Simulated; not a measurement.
# Al₃Pt₂: a normal mode against strain, part 2 of 3

Aim: map the energy of Al₃Pt₂ (P-3m1, No. 164; 5 atoms in the cell) over two coordinates, and find its wells, ridges and stiffness.

DFT PBEsol, scalar-relativistic, plane waves, PAW. The steps go on from the part before.

## Step 5: Harmonic modes of this cell

Contents of input.yaml:

```yaml
crystal:
  lattice:
    - [4.2061476732, 0.0, 0.0]
    - [-2.1030738366, 3.6426307371, 0.0]
    - [0.0, 0.0, 5.1794765536]
  atoms:
    - { symbol: Al, position: [0.0, 0.0, 0.0] }
    - { symbol: Al, position: [0.3333333333, 0.6666666667, 0.6465371122] }
    - { symbol: Al, position: [0.6666666667, 0.3333333333, 0.3534628878] }
    - { symbol: Pt, position: [0.3333333333, 0.6666666667, 0.1644702453] }
    - { symbol: Pt, position: [0.6666666667, 0.3333333333, 0.8355297547] }
basis:
  ecutwfc: 420
kpoints:
  mp_grid: { grid: [12, 12, 8] }
hamiltonian:
  xc: pbesol
scf:
  occupations: { method: gaussian, width: 0.15 }
output:
  eigenvalues: true
phonons:
  method: fd
  supercell: [1, 1, 1]
  amplitude: 0.02
  eigenvectors: true
  dielectric: false
```

The run is started by

```sh
dft run input.yaml --threads 4 --pin off --max-ram 8192MiB --backend cpu --events-out ev --progress --plain --runs-dir out
```

The program printed, shortened:

```text
Warning: RAYON_NUM_THREADS=4 ignored (pool sized by the plan → 4); use --threads N
[...]
[... 4 set-up lines as earlier in the session ...]
[...]
Crystal: 5 atoms, lattice volume = 79.357 Å³
[...]
  largest component of a force at the reference: 3.0e-3 eV/Å
  ASR residual per site (eV/Å²): 1.94e-4 7.20e-4 7.20e-4 5.47e-4 5.47e-4
  Γ frequencies (cm⁻¹): 0.00 0.00 0.00 110.38 110.38 139.53 176.33 203.91 203.91 267.75 267.75 322.16 335.88 335.88 356.79
  density of states and harmonic sums: on the 17×17×12 q-mesh, interpolated from the force constants of a 1×1×1 supercell (no non-analytic term)
  largest difference from the sums on the solved wave vectors: F 5.66e-1 eV, S 8.24e-4 and C_V 2.58e-4 eV/K
[...]
```

It took 78 s on 4 threads of Arm Neoverse V2, shared host; peak memory 0.86 GiB.

The modes, lowest first (cm⁻¹, without the LO–TO term): 1: 0, 2: 0, 3: 0, 4: 110, 5: 110, 6: 140, 7: 176, 8: 204, 9: 204, 10: 268, 11: 268, 12: 322, 13: 336, 14: 336, 15: 357. Three modes near zero are the rigid translations.

## Step 6: The grid

The energy is mapped over a normal mode and a strain (zone-centre modes of the cell shown) (x along [1 0 0], y along [1 2 0], z along [0 0 1] of the conventional cell).

- amplitude of mode 14 (336 cm⁻¹), largest displacement in the unstrained cell: 11 values from −0.249 to 0.249 Å
- strain +e along z and -e/2 along x and y: 7 values from −7.00 to 7.00 %

Nothing else is relaxed (the pattern is fixed in fractional coordinates). Energies count from the relaxed high-symmetry cell. Points are written as (first, second).

Displacement patterns for an amplitude of 1 (Å):

```csv
atom,x1,y1,z1
Al1,0.000,1.000,0.000
Al2,0.000,-0.146,0.000
Al3,0.000,-0.146,0.000
Pt4,0.000,-0.049,0.000
Pt5,0.000,-0.049,0.000
```

Below, 8 of the grid's runs; all are launched alike.

## Step 7: The run at (−0.249 Å, −7.00 %)

Contents of input.yaml:

```yaml
crystal:
  lattice:
    - [4.3533628418, 0.0, 0.0]
    - [-2.1766814209, 3.7701228129, 0.0]
    - [0.0, 0.0, 4.8169131948]
  atoms:
    - { symbol: Al, position: [-0.0341785948, -0.0683571896, 0.0] }
    - { symbol: Al, position: [0.338319969, 0.6766399381, 0.6465371122] }
    - { symbol: Al, position: [0.6716533024, 0.3433066048, 0.3534628878] }
    - { symbol: Pt, position: [0.3350072196, 0.6700144392, 0.1644702453] }
    - { symbol: Pt, position: [0.668340553, 0.3366811059, 0.8355297547] }
basis:
  ecutwfc: 420
kpoints:
  mp_grid: { grid: [12, 12, 8] }
hamiltonian:
  xc: pbesol
scf:
  occupations: { method: gaussian, width: 0.15 }
output:
  forces: true
  stress: true
  eigenvalues: true
```

The run is started by

```sh
dft run input.yaml --threads 4 --pin off --max-ram 8192MiB --backend cpu --events-out ev --progress --plain --runs-dir out
```

The program printed, shortened:

```text
Warning: RAYON_NUM_THREADS=4 ignored (pool sized by the plan → 4); use --threads N
[...]
[... 4 set-up lines as earlier in the session ...]
[...]
Crystal: 5 atoms, lattice volume = 79.059 Å³
[...]
  atom   2  Al     0.00000000    -0.33945950     0.58057869
  atom   3  Al     0.00000000    -0.43892872    -0.55353473
  atom   4  Pt     0.00000000    -0.44556248    -0.80387759
  atom   5  Pt     0.00000000    -1.30303322     0.69596963
[...]
--- Stress (GPa, compression-positive) ---
       -4.080824      -0.000000      -0.000000
       -0.000000      -1.350688       0.959412
       -0.000000       0.959411      24.920921
  P = ⅓ Tr σ = 6.4965 GPa (64.965 kbar)
--- Band table (eV; the first three rows and the last of 320) ---
[... band rows left out ...]
[...]
```

Run time: 17 s. Hardware: 4 threads of Arm Neoverse V2, shared host; peak memory 0.75 GiB.

On the map this point reads 0.823 eV.

## Step 8: Grid point (−0.249 Å, 4.67 %)

Edit input.yaml of step 7 so:

```diff
@@ -2,5 +2,5 @@
   lattice:
-    - [4.3533628418, 0.0, 0.0]
-    - [-2.1766814209, 3.7701228129, 0.0]
-    - [0.0, 0.0, 4.8169131948]
+    - [4.1079341251, 0.0, 0.0]
+    - [-2.0539670625, 3.5575753094, 0.0]
+    - [0.0, 0.0, 5.4213581087]
   atoms:
@@ -23 +23,5 @@
   eigenvalues: true
+  write_density: true
+  write_potential: true
+  elf: true
+  volumetric_format: npy
```

The run is started by

```sh
dft run input.yaml --threads 4 --pin off --max-ram 8192MiB --backend cpu --events-out ev --progress --plain --runs-dir out
```

The program printed, shortened:

```text
Warning: RAYON_NUM_THREADS=4 ignored (pool sized by the plan → 4); use --threads N
[...]
[... 4 set-up lines as earlier in the session ...]
[...]
Crystal: 5 atoms, lattice volume = 79.229 Å³
[...]
  atom   2  Al    -0.00000000    -0.39146591    -0.26408609
  atom   3  Al    -0.00000000    -0.43606785     0.28201842
  atom   4  Pt    -0.00000000    -0.75019133     0.70130164
  atom   5  Pt    -0.00000000    -1.79230101    -0.85307324
[...]
--- Stress (GPa, compression-positive) ---
        6.572688       0.000000       0.000000
        0.000000       9.058211       1.654410
        0.000000       1.654411      -5.930569
  P = ⅓ Tr σ = 3.2334 GPa (32.334 kbar)
--- Band table (eV; the first three rows and the last of 320) ---
[... band rows left out ...]
[...]
```

Wall time 23 s (4 threads of Arm Neoverse V2, shared host); peak memory 0.76 GiB.

The maps below are laid out on this run's own conventional cell (a, b, c = 7.115, 4.108, 5.421 Å).

Density in a lattice plane of the grid's cell (edges 7.12 and 5.42 Å, at 0.000 of the third edge), which holds Al and Pt.

Ten even steps from ' ' (0.02 e/Å³) to '@' (11.60 e/Å³):
```
                            ..--++==..          
                          ..--##@@##==..        
                          ..==%%@@%%==..        
                            ::==**++::          
                              ......            
                                                
                                                
                                                
                                                
                                                
              ......                            
            ::==**++::                          
          ..==%%@@%%==..                        
          ..--##@@##==..                        
            ..--++==..                          
                ..              ..              
```
Columns run along the first of these edges and rows up along the second, over one cell in 24 and 16 even steps from the bottom left corner. Atoms in the plane (fractional): Al at (0.97, 0.00), Al at (0.34, 0.65), Al at (0.67, 0.35), Pt at (0.34, 0.16), Pt at (0.67, 0.84).

ELF in the same plane.

Ten even steps from ' ' (0.01) to '@' (0.68):
```
  ..++**====--==========--==**%%@@%%**++##++    
..--++++======++++++++==--++%%@@@@@@%%**##%%++..
----======++++++==++****==++%%@@@@@@%%****%%##==
::::----==++==..  ..**%%**++##@@@@@@##++++**++--
....::--====..  ..  ::@@%%**==++****==++++++--::
    ..::----    ..  ..%%@@##**++++++++**++==::  
      ..--==--..  ..--##%%%%%%@@@@@@%%##++::..  
      ..--**%%%%%%%%%%%%%%%%%%@@%%%%%%**--..    
    ..::==**%%@@@@@@%%%%%%##==..    ::----::    
    ..--++**++++++++**##@@%%::  ....  ::==::..  
....::==++++==******++**%%@@==  ..    ==++==::..
::::==++++++##@@@@@@##++**%%##::  ..==****++==--
--==++**++**%%@@@@@@%%**==****++==++********++--
..--##**++++%%@@@@@@%%++--==++++++++++****++::..
  ..####++==**%%@@%%**==------========++**--    
..  ++**++----++++++==--------++++++==++##::  ..
```
Columns run along the first of these edges and rows up along the second, over one cell in 24 and 16 even steps from the bottom left corner. Atoms in the plane (fractional): Al at (0.97, 0.00), Al at (0.34, 0.65), Al at (0.67, 0.35), Pt at (0.34, 0.16), Pt at (0.67, 0.84).

Both are smooth fields of the valence electrons: close to the nuclei they are not physical.

Outside the cores ELF peaks at 0.71 on the Al–Pt line, 1.0 Å from Al.

On the map this point reads 0.572 eV.

## Step 9: The run at (0.000 Å, 2.33 %)

Contents of input.yaml:

```yaml
crystal:
  lattice:
    - [4.1571460528, 0.0, 0.0]
    - [-2.0785730264, 3.600194089, 0.0]
    - [0.0, 0.0, 5.3001583573]
  atoms:
    - { symbol: Al, position: [0.0, 0.0, 0.0] }
    - { symbol: Al, position: [0.3333333333, 0.6666666667, 0.6465371122] }
    - { symbol: Al, position: [0.6666666667, 0.3333333333, 0.3534628878] }
    - { symbol: Pt, position: [0.3333333333, 0.6666666667, 0.1644702453] }
    - { symbol: Pt, position: [0.6666666667, 0.3333333333, 0.8355297547] }
basis:
  ecutwfc: 420
kpoints:
  mp_grid: { grid: [12, 12, 8] }
hamiltonian:
  xc: pbesol
scf:
  occupations: { method: gaussian, width: 0.15 }
output:
  forces: true
  stress: true
  eigenvalues: true
```

The run is started by

```sh
dft run input.yaml --threads 4 --pin off --max-ram 8192MiB --backend cpu --events-out ev --progress --plain --runs-dir out
```

The program printed, shortened:

```text
[...]
SCF converged after 7 iterations
Free energy (F): -26346.190471 eV
[...]
E sigma→0 (E₀):  -26346.184595 eV
Entropy (-TS):   -0.011752 eV (-2.350 meV/atom)
Fermi energy:    13.780651 eV
[...]
--- Forces (eV/Å), atoms counted from 1 ---
  atom   1  Al     0.00000000     0.00000000     0.00000000
  atom   2  Al    -0.00000000    -0.00000000    -0.12494046
  atom   3  Al     0.00000000     0.00000000     0.12494046
  atom   4  Pt    -0.00000000     0.00000000     0.24619906
  atom   5  Pt     0.00000000    -0.00000000    -0.24619906
[...]
--- Stress (GPa, compression-positive) ---
        2.204418      -0.000000       0.000000
        0.000000       2.204418       0.000000
        0.000000       0.000000      -4.345502
  P = ⅓ Tr σ = 0.0211 GPa (0.211 kbar)
--- Band table (eV; the first three rows and the last of 131) ---
[... band rows left out ...]
[...]
```

Run time: 3.6 s. Hardware: 4 threads of Arm Neoverse V2, shared host; peak memory 0.5 GiB.

That is 0.038 eV from the zero.

## Step 10: Point (0.000 Å, 7.00 %)

Edit input.yaml of step 9 so:

```diff
@@ -2,5 +2,5 @@
   lattice:
-    - [4.1571460528, 0.0, 0.0]
-    - [-2.0785730264, 3.600194089, 0.0]
-    - [0.0, 0.0, 5.3001583573]
+    - [4.0589325047, 0.0, 0.0]
+    - [-2.0294662523, 3.5151386613, 0.0]
+    - [0.0, 0.0, 5.5420399124]
   atoms:
```

The run is started by

```sh
dft run input.yaml --threads 4 --pin off --max-ram 8192MiB --backend cpu --events-out ev --progress --plain --runs-dir out
```

The program printed, shortened:

```text
Warning: RAYON_NUM_THREADS=4 ignored (pool sized by the plan → 4); use --threads N
[...]
[... 4 set-up lines as earlier in the session ...]
[...]
Crystal: 5 atoms, lattice volume = 79.072 Å³
[...]
  atom   2  Al     0.00000000     0.00000000    -0.28603922
  atom   3  Al    -0.00000000     0.00000000     0.28603922
  atom   4  Pt    -0.00000000    -0.00000000     0.60130079
  atom   5  Pt    -0.00000000     0.00000000    -0.60130079
[...]
--- Stress (GPa, compression-positive) ---
        7.362020      -0.000000      -0.000000
       -0.000000       7.362020      -0.000000
        0.000000      -0.000000     -10.111824
  P = ⅓ Tr σ = 1.5374 GPa (15.374 kbar)
--- Band table (eV; the first three rows and the last of 131) ---
[... band rows left out ...]
[...]
```

It took 3.5 s on 4 threads of Arm Neoverse V2, shared host; peak memory 0.51 GiB.

That is 0.317 eV from the zero.

## Step 11: Point (0.000 Å, 4.67 %)

Edit input.yaml of step 10 so:

```diff
@@ -2,5 +2,5 @@
   lattice:
-    - [4.0589325047, 0.0, 0.0]
-    - [-2.0294662523, 3.5151386613, 0.0]
-    - [0.0, 0.0, 5.5420399124]
+    - [4.1079341251, 0.0, 0.0]
+    - [-2.0539670625, 3.5575753094, 0.0]
+    - [0.0, 0.0, 5.4213581087]
   atoms:
```

The run is started by

```sh
dft run input.yaml --threads 4 --pin off --max-ram 8192MiB --backend cpu --events-out ev --progress --plain --runs-dir out
```

The program printed, shortened:

```text
[...]
SCF converged after 7 iterations
Free energy (F): -26346.081271 eV
[...]
E sigma→0 (E₀):  -26346.075291 eV
Entropy (-TS):   -0.011960 eV (-2.392 meV/atom)
Fermi energy:    13.849468 eV
[...]
--- Forces (eV/Å), atoms counted from 1 ---
  atom   1  Al     0.00000000     0.00000000     0.00000000
  atom   2  Al    -0.00000000    -0.00000000    -0.21802940
  atom   3  Al    -0.00000000     0.00000000     0.21802940
  atom   4  Pt     0.00000000     0.00000000     0.44216837
  atom   5  Pt    -0.00000000    -0.00000000    -0.44216837
[...]
--- Stress (GPa, compression-positive) ---
        4.701521      -0.000000       0.000000
        0.000000       4.701521       0.000000
        0.000000       0.000000      -7.764080
  P = ⅓ Tr σ = 0.5463 GPa (5.463 kbar)
--- Band table (eV; the first three rows and the last of 131) ---
[... band rows left out ...]
[...]
```

Run time: 3.5 s. Hardware: 4 threads of Arm Neoverse V2, shared host; peak memory 0.51 GiB.

Energy on the map's scale: 0.148 eV.

## Step 12: Changing settings: symmetry.detect false, ecutrho_ratio 12

Edit input.yaml of step 11 so:

```diff
@@ -11,4 +11,6 @@
     - { symbol: Pt, position: [0.6666666667, 0.3333333333, 0.8355297547] }
+  symmetry: { detect: false }
 basis:
   ecutwfc: 420
+  ecutrho_ratio: 12
 kpoints:
@@ -21,3 +23,3 @@
   forces: true
+  eigenvalues: true
   stress: true
-  eigenvalues: true
```

The run is started by

```sh
dft run input.yaml --threads 4 --pin off --max-ram 8192MiB --backend cpu --events-out ev --progress --plain --runs-dir out
```

The program printed, shortened:

```text
Warning: RAYON_NUM_THREADS=4 ignored (pool sized by the plan → 4); use --threads N
[...]
[... 4 set-up lines as earlier in the session ...]
[...]
Crystal: 5 atoms, lattice volume = 79.229 Å³
[...]
  atom   2  Al    -0.00000001    -0.00000046    -0.21803043
  atom   3  Al    -0.00000002     0.00000050     0.21803053
  atom   4  Pt    -0.00000014    -0.00000027     0.44216960
  atom   5  Pt     0.00000003     0.00000037    -0.44216775
[...]
--- Stress (GPa, compression-positive) ---
        4.701533      -0.000000       0.000000
       -0.000000       4.701534      -0.000001
        0.000000       0.000000      -7.764068
  P = ⅓ Tr σ = 0.5463 GPa (5.463 kbar)
--- Band table (eV; the first three rows and the last of 580) ---
[... band rows left out ...]
[...]
```

Wall time 31 s (4 threads of Arm Neoverse V2, shared host); peak memory 1.2 GiB.

```csv
run,ending,energy change,pressure (GPa),gap (eV),force (eV/Å),cycles,time
step 11,converged,0,0.5,0.00,0.44,7,3.5 s
variant,converged,0.0 meV/atom,0.5,0.00,0.44,7,31 s
```

Changing the use of symmetry and numerical grids leaves the energy as it was (0.0 meV/atom). Cost: 31 s against 3.5 s.

## Step 13: The run at (−0.199 Å, −4.67 %)

Contents of input.yaml:

```yaml
crystal:
  lattice:
    - [4.3043612214, 0.0, 0.0]
    - [-2.1521806107, 3.7276861648, 0.0]
    - [0.0, 0.0, 4.9375949985]
  atoms:
    - { symbol: Al, position: [-0.0273428758, -0.0546857517, 0.0] }
    - { symbol: Al, position: [0.3373226419, 0.6746452838, 0.6465371122] }
    - { symbol: Al, position: [0.6706559752, 0.3413119505, 0.3534628878] }
    - { symbol: Pt, position: [0.3346724424, 0.6693448847, 0.1644702453] }
    - { symbol: Pt, position: [0.6680057757, 0.3360115514, 0.8355297547] }
basis:
  ecutwfc: 420
kpoints:
  mp_grid: { grid: [12, 12, 8] }
hamiltonian:
  xc: pbesol
scf:
  occupations: { method: gaussian, width: 0.15 }
output:
  forces: true
  stress: true
  eigenvalues: true
```

The run is started by

```sh
dft run input.yaml --threads 4 --pin off --max-ram 8192MiB --backend cpu --events-out ev --progress --plain --runs-dir out
```

The program printed, shortened:

```text
[...]
SCF converged after 6 iterations
Free energy (F): -26345.802994 eV
[...]
E sigma→0 (E₀):  -26345.797055 eV
Entropy (-TS):   -0.011880 eV (-2.376 meV/atom)
Fermi energy:    13.692925 eV
[...]
--- Forces (eV/Å), atoms counted from 1 ---
  atom   1  Al     0.00000000     2.07892841     0.04544566
  atom   2  Al     0.00000000    -0.28917773     0.33305207
  atom   3  Al     0.00000000    -0.34469052    -0.32020632
  atom   4  Pt     0.00000000    -0.44367088    -0.48043620
  atom   5  Pt     0.00000000    -1.00134207     0.42216519
[...]
--- Stress (GPa, compression-positive) ---
       -3.028923       0.000000       0.000000
        0.000000      -1.347572       0.689717
        0.000000       0.689716      14.946739
  P = ⅓ Tr σ = 3.5234 GPa (35.234 kbar)
--- Band table (eV; the first three rows and the last of 320) ---
[... band rows left out ...]
[...]
```

It took 13 s on 4 threads of Arm Neoverse V2, shared host; peak memory 0.74 GiB.

On the map this point reads 0.426 eV.

## Step 14: Point (−0.199 Å, 0.00 %)

Edit input.yaml of step 13 so:

```diff
@@ -2,5 +2,5 @@
   lattice:
-    - [4.3043612214, 0.0, 0.0]
-    - [-2.1521806107, 3.7276861648, 0.0]
-    - [0.0, 0.0, 4.9375949985]
+    - [4.2061476732, 0.0, 0.0]
+    - [-2.1030738366, 3.6426307371, 0.0]
+    - [0.0, 0.0, 5.1794765536]
   atoms:
@@ -23 +23,5 @@
   eigenvalues: true
+  write_density: true
+  write_potential: true
+  elf: true
+  volumetric_format: npy
```

The run is started by

```sh
dft run input.yaml --threads 4 --pin off --max-ram 8192MiB --backend cpu --events-out ev --progress --plain --runs-dir out
```

The program printed, shortened:

```text
[...]
SCF converged after 7 iterations
Free energy (F): -26345.983388 eV
[...]
E sigma→0 (E₀):  -26345.977381 eV
Entropy (-TS):   -0.012015 eV (-2.403 meV/atom)
Fermi energy:    13.740489 eV
[...]
--- Forces (eV/Å), atoms counted from 1 ---
  atom   1  Al     0.00000000     2.35272612     0.05619647
  atom   2  Al     0.00000000    -0.30749108    -0.03126302
  atom   3  Al     0.00000000    -0.34813374     0.04215736
  atom   4  Pt     0.00000000    -0.54699027     0.14615242
  atom   5  Pt     0.00000000    -1.15009094    -0.21331065
[...]
--- Stress (GPa, compression-positive) ---
        1.230261       0.000000       0.000000
        0.000000       2.854398       0.864790
        0.000000       0.864790       1.044618
  P = ⅓ Tr σ = 1.7098 GPa (17.098 kbar)
--- Band table (eV; the first three rows and the last of 320) ---
[... band rows left out ...]
[...]
```

It took 21 s on 4 threads of Arm Neoverse V2, shared host; peak memory 0.76 GiB.

Axes a, b and c in the maps are those of this run's conventional cell (a, b, c = 7.285, 4.206, 5.179 Å).

Density in a lattice plane of the grid's cell (edges 7.29 and 5.18 Å, at 0.000 of the third edge), which holds Al and Pt.

Ten even steps from '0' (0.02 e/Å³) to '9' (11.41 e/Å³):
```
000000000000002465200000
000000000000014898410000
000000000000003797310000
000000000000001343100000
000000000000000000000000
000000000000000000000000
000000000000000000000000
000000000000000000000000
000000000000000000000000
000000134310000000000000
000000379731000000000000
000001489841000000000000
000000246520000000000000
000000011100000111000000
```
Columns run along the first of these edges and rows up along the second, over one cell in 24 and 14 even steps from the bottom left corner. Atoms in the plane (fractional): Al at (0.97, 0.00), Al at (0.34, 0.65), Al at (0.67, 0.35), Pt at (0.33, 0.16), Pt at (0.67, 0.84).

ELF in the same plane.

Ten even steps from ' ' (0.02) to '@' (0.69):
```
  ..++**++==============--==**@@@@%%**++####..  
..--++++==++++********++--++%%@@@@@@%%**##%%**::
----======++++----==**##++++%%@@@@@@%%++**##**==
..::::--====::      ==%%##++++##%%##++==++**==::
    ..::----    ..  ..%%%%**++++++++++++++==::..
      ..::--::      --##%%%%%%%%%%%%%%**++::..  
      ..--**%%%%%%%%%%%%##%%%%%%%%%%%%**--..    
    ..::++**%%%%%%%%%%%%%%##--      ..----..    
    ::==++++++++++++++**%%%%::  ..    ----::....
..::--++++==++##%%##++++##@@++      ::++++==--::
--==++**++++%%@@@@@@%%++++####==----++****++++--
..==##**++++%%@@@@@@%%++==++++**************--..
  ..**##++==**@@@@@@##==--============++**==    
..  ==**++--==++**++==------==++**++==++##==  ..
```
Columns run along the first of these edges and rows up along the second, over one cell in 24 and 14 even steps from the bottom left corner. Atoms in the plane (fractional): Al at (0.97, 0.00), Al at (0.34, 0.65), Al at (0.67, 0.35), Pt at (0.33, 0.16), Pt at (0.67, 0.84).

Both are smooth fields of the valence electrons: close to the nuclei they are not physical.

Outside the cores ELF peaks at 0.71 on the Al–Pt line, 1.0 Å from Al.

Energy on the map's scale: 0.246 eV.

## Step 15: The run at (0.000 Å, −4.67 %)

Contents of input.yaml:

```yaml
crystal:
  lattice:
    - [4.3043612214, 0.0, 0.0]
    - [-2.1521806107, 3.7276861648, 0.0]
    - [0.0, 0.0, 4.9375949985]
  atoms:
    - { symbol: Al, position: [0.0, 0.0, 0.0] }
    - { symbol: Al, position: [0.3333333333, 0.6666666667, 0.6465371122] }
    - { symbol: Al, position: [0.6666666667, 0.3333333333, 0.3534628878] }
    - { symbol: Pt, position: [0.3333333333, 0.6666666667, 0.1644702453] }
    - { symbol: Pt, position: [0.6666666667, 0.3333333333, 0.8355297547] }
basis:
  ecutwfc: 420
kpoints:
  mp_grid: { grid: [12, 12, 8] }
hamiltonian:
  xc: pbesol
scf:
  occupations: { method: gaussian, width: 0.15 }
output:
  forces: true
  stress: true
  eigenvalues: true
```

The run is started by

```sh
dft run input.yaml --threads 4 --pin off --max-ram 8192MiB --backend cpu --events-out ev --progress --plain --runs-dir out
```

The program printed, shortened:

```text
[...]
SCF converged after 6 iterations
Free energy (F): -26346.024539 eV
[...]
E sigma→0 (E₀):  -26346.018708 eV
Entropy (-TS):   -0.011661 eV (-2.332 meV/atom)
Fermi energy:    13.701014 eV
[...]
--- Forces (eV/Å), atoms counted from 1 ---
  atom   1  Al     0.00000000     0.00000000     0.00000000
  atom   2  Al     0.00000000    -0.00000000     0.36727164
  atom   3  Al    -0.00000000     0.00000000    -0.36727164
  atom   4  Pt     0.00000000     0.00000000    -0.60736941
  atom   5  Pt    -0.00000000    -0.00000000     0.60736941
[...]
--- Stress (GPa, compression-positive) ---
       -4.239323       0.000000       0.000000
       -0.000000      -4.239323       0.000000
        0.000000       0.000000      14.048728
  P = ⅓ Tr σ = 1.8567 GPa (18.567 kbar)
--- Band table (eV; the first three rows and the last of 131) ---
[... band rows left out ...]
[...]
```

Wall time 3.5 s (4 threads of Arm Neoverse V2, shared host); peak memory 0.51 GiB.

That is 0.204 eV from the zero.

(Continued in part 3 of 3.)
